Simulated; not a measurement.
# CoSi2: energy against the total moment, part 4 of 4

Does CoSi2 want a moment, and how stiff is it? The total moment is held at a row of values. Methods of the runs shown: PAW.

DFT PBE; a database cell (COD). The steps go on from the part before.

## 11. Total moment held at 1.4 μB, PAW

The COD entry's cell or inner coordinates are ideal or old and differ from later refinements, so a difference from it is no clean test against experiment.

input.yaml reads:

```yaml
crystal:
  lattice:
    - [0.0, 2.678, 2.678]
    - [2.678, 0.0, 2.678]
    - [2.678, 2.678, 0.0]
  atoms:
    - { symbol: Co, position: [0.0, 0.0, 0.0], spin: 1.4 }
    - { symbol: Si, position: [0.25, 0.25, 0.25] }
    - { symbol: Si, position: [0.75, 0.75, 0.75] }
magnetization:
  spin_polarized: true
  initial_magnetization: 1.4
  spin_locking: { lock_magnetization: hard }
kpoints:
  mp_grid: { grid: [11, 11, 11] }
scf:
  occupations: { method: fermi_dirac, width: 0.05 }
  lower_state_search: "off"
hamiltonian:
  xc: pbe
  pseudopotentials: { kind: paw }
output:
  forces: true
  stress: true
  eigenvalues: true
```

On the command line:

```bash
dft run input.yaml --threads 2 --pin off --max-ram 6144MiB --backend cpu --events-out ev --progress --plain --runs-dir out
```

The log of the run:

```text
Warning: output.stress: scf.convergence.dr2_threshold = 1e-7 eV (the SCF's general default) is looser than the 3e-10 eV advised for a printed stress (1e-10 eV for each atom of the cell: 3). What an SCF threshold leaves in a stress goes as its square root, and in the free energy as the threshold itself, and one threshold admits the most on a small cell: of the crystals measured, under no hybrid functional and no lock of the moments, on runs that ended without the residual-converged pass, on stresses that held no estimate of that error, the worst erred by over 100 MPa in a component at 1e-7 eV an atom and by under 5 at 1e-10. Set scf.convergence.dr2_threshold to 3e-10 eV or tighter. The threshold is an SCF's pass mark: one that does not reach it within its budget of iterations ends unconverged, or closes short of it on a stop that the run arms, and scf.convergence.dr2_threshold's page says what that costs each kind of run
Engine: dft
Pseudopotentials: kind: paw
Pseudopotential: Co, paw, valence charge 17, recommended cutoff 420 eV (normal)
Pseudopotential: Si, paw, valence charge 4, recommended cutoff 420 eV (normal)
Functional definition: PBE
  parameter kappa = 0.804
  parameter beta = 0.06672455060314922
  exchange = pbe_x(kappa = kappa, mu = beta*pi^2/3)
  correlation = pbe_c(beta = beta)
Crystal: 3 atoms, lattice volume = 38.412 Å³
Basis set: ecut = 420 eV, 749 PW (Γ), exchange–correlation on 54×54×54 points (8 copies of the dense FFT grid, shifted against one another)
Bands: 18, of which v1, the nominal top of the filled ones, is band 13 counted from 1 (12 counted from 0)
Symmetry: 48 space group operations
Space group: Fm-3m (ITA 225), of the structure as read, at distance tolerance 3.4e-5 Å
Magnetic group: BNS 225.116 (UNI 1618), of the structure as read, at distance tolerance 3.4e-5 Å
k-points: 56 of 1331
Non-local potential: Co, projectors of the file, l = 0: 3, l = 1: 2, l = 2: 3, l = 3: 1
Non-local potential: Si, projectors of the file, l = 0: 2, l = 1: 2, l = 2: 2
PAW form: soft (Blöchl's): semilocal exchange-correlation on the pseudo side does not see the compensation charge
PAW one-centre angular grid: Co, 590 points (default); XC on 64 Gauss nodes
PAW one-centre angular grid: Si, 110 points (default); XC on 64 Gauss nodes
Initial density: superposition of atomic densities (chi_scale 0.1, normalization cell)
Starting moments: Σ|m| = 1.4 μB on 1 of 3 sites
Initial wavefunctions: pseudopotential atomic-orbital guess
Functional: x = pbe(κ = 0.804, μ = 0.2195149727645171), c = pbe(β = 0.06672455060314922)
SCF iter   1: F=—  HF=-6399.282437 eV  |F-HF|=—  |Δ(HF+E_count)|=         —  Δρ=9.63e-2 (↑3.10e-2 ↓9.63e-2)  dr2=6.65e0  dr2_m=4.85e-1  M=1.400 μB ∫|m|=1.400 μB  β_m=0.30  ethr=3.10e-3  ⟨swp⟩=5.7  Hψ=10078  notcnv=0
preconditioner: auto → Kerker (q_TF=auto, 2.540 Å⁻¹)  [metal: Δε(μ)=0.091 eV  Ē_g=8.932 eV  σ=0.050 eV  W_gap=0.39  n_scr=14 (ndim 8)  ℏωp=24.7 eV  f_vac=0.000  D(μ)=1.30/eV (n_scr^D=14)]
spin=Collinear: Kerker preconditioning applied to the charge; magnetization (m = ρ↑ − ρ↓) channel mixes plain (no charge-response kernel on spin).
SCF iter   2: F=—  HF=-6398.722583 eV  |F-HF|=—  |Δ(HF+E_count)|=   5.60e-1  Δρ=5.48e-2 (↑5.48e-2 ↓2.93e-2)  dr2=1.31e0  dr2_m=1.01e-1  M=1.400 μB ∫|m|=1.400 μB  β_m=0.29  ethr=3.10e-3  ⟨swp⟩=2.9  Hψ=4682  notcnv=0  defer=82
SCF iter   3: F=—  HF=-6398.545224 eV  |F-HF|=—  |Δ(HF+E_count)|=   1.77e-1  Δρ=2.89e-2 (↑2.12e-2 ↓2.89e-2)  dr2=8.90e-1  dr2_m=1.09e-1  M=1.400 μB ∫|m|=1.400 μB  β_m=0.45  ethr=3.10e-3  ⟨swp⟩=2.2  Hψ=3935  notcnv=0  defer=72
SCF iter   4: F=—  HF=-6398.345842 eV  |F-HF|=—  |Δ(HF+E_count)|=   1.99e-1  Δρ=1.67e-2 (↑1.67e-2 ↓8.46e-3)  dr2=1.50e-1  dr2_m=1.40e-2  M=1.400 μB ∫|m|=1.400 μB  β_m=0.72  ethr=3.10e-3  ⟨swp⟩=2.1  Hψ=2601  notcnv=0  defer=69
SCF iter   5: F=—  HF=-6398.315595 eV  |F-HF|=—  |Δ(HF+E_count)|=   3.02e-2  Δρ=7.12e-3 (↑7.12e-3 ↓4.81e-3)  dr2=3.10e-2  dr2_m=6.44e-4  M=1.400 μB ∫|m|=1.400 μB  β_m=0.68  ethr=6.00e-4  ⟨swp⟩=2.0  Hψ=3353  notcnv=0  defer=69
SCF iter   6: F=—  HF=-6398.309265 eV  |F-HF|=—  |Δ(HF+E_count)|=   6.33e-3  Δρ=2.19e-3 (↑1.80e-3 ↓2.19e-3)  dr2=6.19e-3  dr2_m=1.77e-5  M=1.400 μB ∫|m|=1.400 μB  β_m=0.84  ethr=1.24e-4  ⟨swp⟩=2.7  Hψ=3720  notcnv=0  defer=70
SCF iter   7: F=—  HF=-6398.309295 eV  |F-HF|=—  |Δ(HF+E_count)|=   3.01e-5  Δρ=8.47e-4 (↑7.34e-4 ↓8.47e-4)  dr2=6.04e-4  dr2_m=1.32e-6  M=1.400 μB ∫|m|=1.400 μB  β_m=0.92  ethr=2.48e-5  ⟨swp⟩=1.6  Hψ=2375  notcnv=0  defer=70
SCF iter   8: F=—  HF=-6398.309308 eV  |F-HF|=—  |Δ(HF+E_count)|=   1.29e-5  Δρ=2.08e-4 (↑1.60e-4 ↓2.08e-4)  dr2=3.64e-5  dr2_m=3.05e-7  M=1.400 μB ∫|m|=1.400 μB  β_m=0.96  ethr=2.42e-6  ⟨swp⟩=1.1  Hψ=1968  notcnv=0  defer=70
SCF iter   9: F=—  HF=-6398.309298 eV  |F-HF|=—  |Δ(HF+E_count)|=   9.87e-6  Δρ=1.95e-5 (↑1.95e-5 ↓1.58e-5)  dr2=8.16e-7  dr2_m=7.66e-9  M=1.400 μB ∫|m|=1.400 μB  β_m=0.98  ethr=1.45e-7  ⟨swp⟩=2.5  Hψ=3006  notcnv=0  defer=70
iter 10 met the thresholds in force, and the SCF goes on: an eigenvalue changes by 1.07 meV, over its tolerance of 0.50 meV (output.eigenvalues, Limitations)
SCF iter  10: F=-6398.309299 eV  HF=-6398.309299 eV  |F-HF|=7.23e-9  |Δ(HF+E_count)|=   5.23e-7  Δρ=1.03e-5 (↑4.81e-6 ↓1.03e-5)  dr2=6.72e-8  dr2_m=3.76e-9  M=1.400 μB ∫|m|=1.400 μB  β_m=0.99  ethr=4.00e-10  ⟨swp⟩=5.5  Hψ=8517  notcnv=0
SCF iter  11: F=-6398.309299 eV  HF=-6398.309299 eV  |F-HF|=4.82e-10  |Δ(HF+E_count)|=   2.73e-8  Δρ=1.51e-6 (↑7.57e-7 ↓1.51e-6)  dr2=8.73e-10  dr2_m=2.70e-10  M=1.400 μB ∫|m|=1.400 μB  ethr=2.69e-10  ⟨swp⟩=2.1  Hψ=6426  notcnv=0
SCF 1 converged in 11 iterations: F = -6398.309299 eV  dr2 = 8.73e-10
SCF converged after 11 iterations
Stability checked in part: among states of this total moment the steps that led to this state did not find it unstable. No probe was made; neither looks for a lower state of another moment (fixed_total_moment; see scf.lower_state_search)
an eigenvalue changed by more than its tolerance at an iteration that met the thresholds in force, so the SCF went on 1 time: the last check found none over its tolerance
Magnetization: 1.4000 μB (13.2000 up, 11.8000 down)
Absolute magnetization: 1.4000 μB (∫|ρ↑−ρ↓|, with the PAW one-centre terms)
Spin contamination: 0.0041 ħ² per cell (⟨S²⟩ above its minimum at these occupations)
Per-site moments (μB) at R_I (Å): [(0.8217739415298769, 0.9566766129255746), (0.12203024530276008, 0.9566766129255748), (0.12203024530276012, 0.9566766129255746)]
Free energy (F): -6398.309299 eV
Harris-Foulkes:  -6398.309299 eV  (|F-HF|=4.82e-10)
Internal energy: -6398.291903 eV  (E = F + TS)
E sigma→0 (E₀):  -6398.300601 eV
Entropy (-TS):   -0.017396 eV (-5.799 meV/atom)
Fermi energy:    13.502501 (↑ 14.618953, ↓ 12.386049) eV
--- Per-component energies (eV) ---
  E_band       = -285.204937
  E_kinetic    = 547.432583
  E_local      = -4095.134931  (includes V_loc(G=0)·N_el)
  E_nonlocal   = 503.565464
  E_hartree    = 1780.359113
  E_xc         = -274.269883
  E_vxc        = -305.391182  (∫ρ·V_xc dr)
  E_paw        = -2541.757971  (= ΣΔE_a)
  E_vpaw       = -496.395485  (= ΣTr[D̂ρ^β])
  E_aug_tail   = 0.000158  (compensation charges beyond the density's cutoff)
  E_ewald      = -2318.486437
  E_smearing   = -0.017396  (= −TS)
  E_closure    = -0.000000  (closes the sum)
  Σ components = -6398.309299   (vs F -6398.309299, Δ=0.00e0)
--- Forces (eV/Å), atoms counted from 1 ---
  atom   1  Co    -0.00000000     0.00000000     0.00000000
  atom   2  Si    -0.00000000    -0.00000000     0.00000000
  atom   3  Si     0.00000000     0.00000000     0.00000000
  max |Σ_I F_I| component: 2.78e-17 eV/Å
--- Stress (GPa, compression-positive) ---
        8.686144      -0.000000      -0.000000
       -0.000000       8.686144       0.000000
       -0.000000      -0.000000       8.686144
  P = ⅓ Tr σ = 8.6861 GPa (86.861 kbar)
--- Band table (eV; the first three rows and the last of 112) ---
  k-point 0 ↑: bands = ["-82.4484", "-45.7554", "-45.7554", "-45.7554", "-0.3861", "8.4855", "8.4855", "8.4855", "10.4939", "10.4939", "13.5461", "16.0059", "16.0059", "16.0059", "16.1227", "16.1227", "16.1227", "18.4521"]
  k-point 1 ↑: bands = ["-82.4484", "-45.7556", "-45.7555", "-45.7555", "-0.2604", "8.2030", "8.5297", "8.5297", "10.4619", "10.4619", "13.5313", "14.5999", "15.2370", "15.2370", "16.8995", "16.8995", "17.7291", "18.0690"]
  k-point 2 ↑: bands = ["-82.4485", "-45.7561", "-45.7555", "-45.7555", "0.1137", "7.4481", "8.6483", "8.6483", "10.3985", "10.3985", "12.5137", "14.4366", "14.4366", "14.6317", "16.9146", "16.9146", "17.7194", "18.4516"]
  k-point 55 ↓: bands = ["-81.5257", "-44.8561", "-44.8559", "-44.8552", "4.8126", "4.8660", "6.8475", "7.4986", "10.6719", "10.8436", "11.2712", "11.7529", "12.4760", "16.2345", "17.1622", "18.8335", "19.9887", "22.1688"]
```

Wall time 1.8 s (2 threads of Intel Xeon 6975P-C (Granite Rapids), shared host); peak memory 0.42 GiB.

Result: total moment 1.40 μB; site moments Co1 0.82, Si2 0.12, Si3 0.12 μB; pressure 8.69 GPa; no gap.

## 12. Field of 300 T on the spins, PAW

input.yaml reads:

```yaml
crystal:
  lattice:
    - [0.0, 2.678, 2.678]
    - [2.678, 0.0, 2.678]
    - [2.678, 2.678, 0.0]
  atoms:
    - { symbol: Co, position: [0.0, 0.0, 0.0], spin: 0.05 }
    - { symbol: Si, position: [0.25, 0.25, 0.25] }
    - { symbol: Si, position: [0.75, 0.75, 0.75] }
magnetization:
  spin_polarized: true
  magnetic_field: 300
kpoints:
  mp_grid: { grid: [11, 11, 11] }
scf:
  occupations: { method: fermi_dirac, width: 0.05 }
  convergence: { dr2_threshold: 1.0e-10 }
  lower_state_search: "off"
hamiltonian:
  xc: pbe
  pseudopotentials: { kind: paw }
output:
  forces: true
  stress: true
  eigenvalues: true
```

On the command line:

```bash
dft run input.yaml --threads 2 --pin off --max-ram 6144MiB --backend cpu --events-out ev --progress --plain --runs-dir out
```

The log of the run, shortened:

```text
[...]
[... 4 set-up lines as earlier in the session ...]
[...]
Crystal: 3 atoms, lattice volume = 38.412 Å³
Basis set: ecut = 420 eV, 749 PW (Γ), exchange–correlation on 54×54×54 points (8 copies of the dense FFT grid, shifted against one another)
[...]
--- Stress (GPa, compression-positive) ---
        0.353983       0.000000       0.000000
        0.000000       0.353983       0.000000
        0.000000      -0.000000       0.353983
  P = ⅓ Tr σ = 0.3540 GPa (3.540 kbar)
--- Band table (eV; the first three rows and the last of 112) ---
  k-point 0 ↑: bands = ["-81.8938", "-45.2088", "-45.2088", "-45.2088", "-0.2749", "8.7775", "8.7775", "8.7775", "10.9559", "10.9559", "13.6209", "16.2883", "16.2883", "16.2883", "16.2974", "16.2974", "16.2974"]
[...]
```

Wall time 2.1 s (2 threads of Intel Xeon 6975P-C (Granite Rapids), shared host); peak memory 0.41 GiB.

Result: total moment 0.02 μB; site moments Co1 0.01, Si2 0.00, Si3 0.00 μB; pressure 0.35 GPa; no gap.

## 13. Field of 600 T on the spins, PAW

Edit input.yaml of step 12 so:

```diff
@@ -11,3 +11,3 @@
   spin_polarized: true
-  magnetic_field: 300
+  magnetic_field: 600
 kpoints:
```

On the command line:

```bash
dft run input.yaml --threads 2 --pin off --max-ram 6144MiB --backend cpu --events-out ev --progress --plain --runs-dir out
```

The log of the run, shortened:

```text
[...]
[... 4 set-up lines as earlier in the session ...]
[...]
Crystal: 3 atoms, lattice volume = 38.412 Å³
Basis set: ecut = 420 eV, 749 PW (Γ), exchange–correlation on 54×54×54 points (8 copies of the dense FFT grid, shifted against one another)
[...]
--- Stress (GPa, compression-positive) ---
        0.361101       0.000000      -0.000000
        0.000000       0.361101      -0.000000
       -0.000000      -0.000000       0.361101
  P = ⅓ Tr σ = 0.3611 GPa (3.611 kbar)
--- Band table (eV; the first three rows and the last of 112) ---
  k-point 0 ↑: bands = ["-81.9179", "-45.2327", "-45.2327", "-45.2327", "-0.2945", "8.7562", "8.7562", "8.7562", "10.9330", "10.9330", "13.6017", "16.2680", "16.2680", "16.2680", "16.2760", "16.2760", "16.2760"]
[...]
```

It took 1.8 s on 2 threads of Intel Xeon 6975P-C (Granite Rapids), shared host; peak memory 0.41 GiB.

In short: total moment 0.04 μB; site moments Co1 0.02, Si2 0.00, Si3 0.00 μB; pressure 0.36 GPa; no gap.

## 14. All runs together

The reference is each method's run without spin polarisation. Energies of runs in a field hold the field's term.

| run | method | energy from the method's reference (meV/atom) | total moment (μB) | largest site moment (μB) | cycles | time |
| --- | --- | --- | --- | --- | --- | --- |
| free moments from the typed start | PAW | 0.0 | 0.00 | 0.00 | 18 | 2.6 s |
| no spin polarisation | PAW | 0.0 | – | – | 8 | 0.89 s |
| total moment held at 0 μB | PAW | 0.0 | 0.00 | 0.00 | 11 | 1.1 s |
| total moment held at 0.1 μB | PAW | 1.4 | 0.10 | 0.06 | 12 | 2 s |
| total moment held at 0.2 μB | PAW | 5.2 | 0.20 | 0.11 | 11 | 1.6 s |
| total moment held at 0.35 μB | PAW | 16.4 | 0.35 | 0.20 | 11 | 2.1 s |
| total moment held at 0.5 μB | PAW | 33.7 | 0.50 | 0.28 | 11 | 2.1 s |
| total moment held at 0.75 μB | PAW | 80.9 | 0.75 | 0.40 | 11 | 1.6 s |
| total moment held at 1 μB | PAW | 152.1 | 1.00 | 0.56 | 11 | 1.7 s |
| total moment held at 1.4 μB | PAW | 290.5 | 1.40 | 0.82 | 11 | 1.8 s |
| field of 300 T on the spins | PAW | -0.1 | 0.02 | 0.01 | 18 | 2.1 s |
| field of 600 T on the spins | PAW | -0.2 | 0.04 | 0.02 | 18 | 1.8 s |

## 15. Results

This closing draws on all 4 parts.

| quantity | value |
| --- | --- |
| free moment (PAW) | 0.00 μB/cell |
| gain by magnetism (PAW) | 0.0 meV/atom |
| moment in 300 T (PAW) | 0.021 μB/cell |

By PAW the moments die away or gain nothing: the crystal is non-magnetic at this level. Among the values held (PAW) the energy is lowest at 0.00 μB (-0.0 meV/atom) and highest at 1.40 μB (+290.5). A field of 300 T moves the moment from 0.000 to 0.021 μB a cell, 0.07 μB per 1000 T if taken as linear, which it needn't be. Spin fluctuations and temperature are left out. The magnetic state is the one reached from the start moments in this cell; it needn't be the ground state. With one magnetic atom in the cell only ferromagnetic order fits; the real order can differ. The k mesh (11×11×11) wasn't tested for convergence.
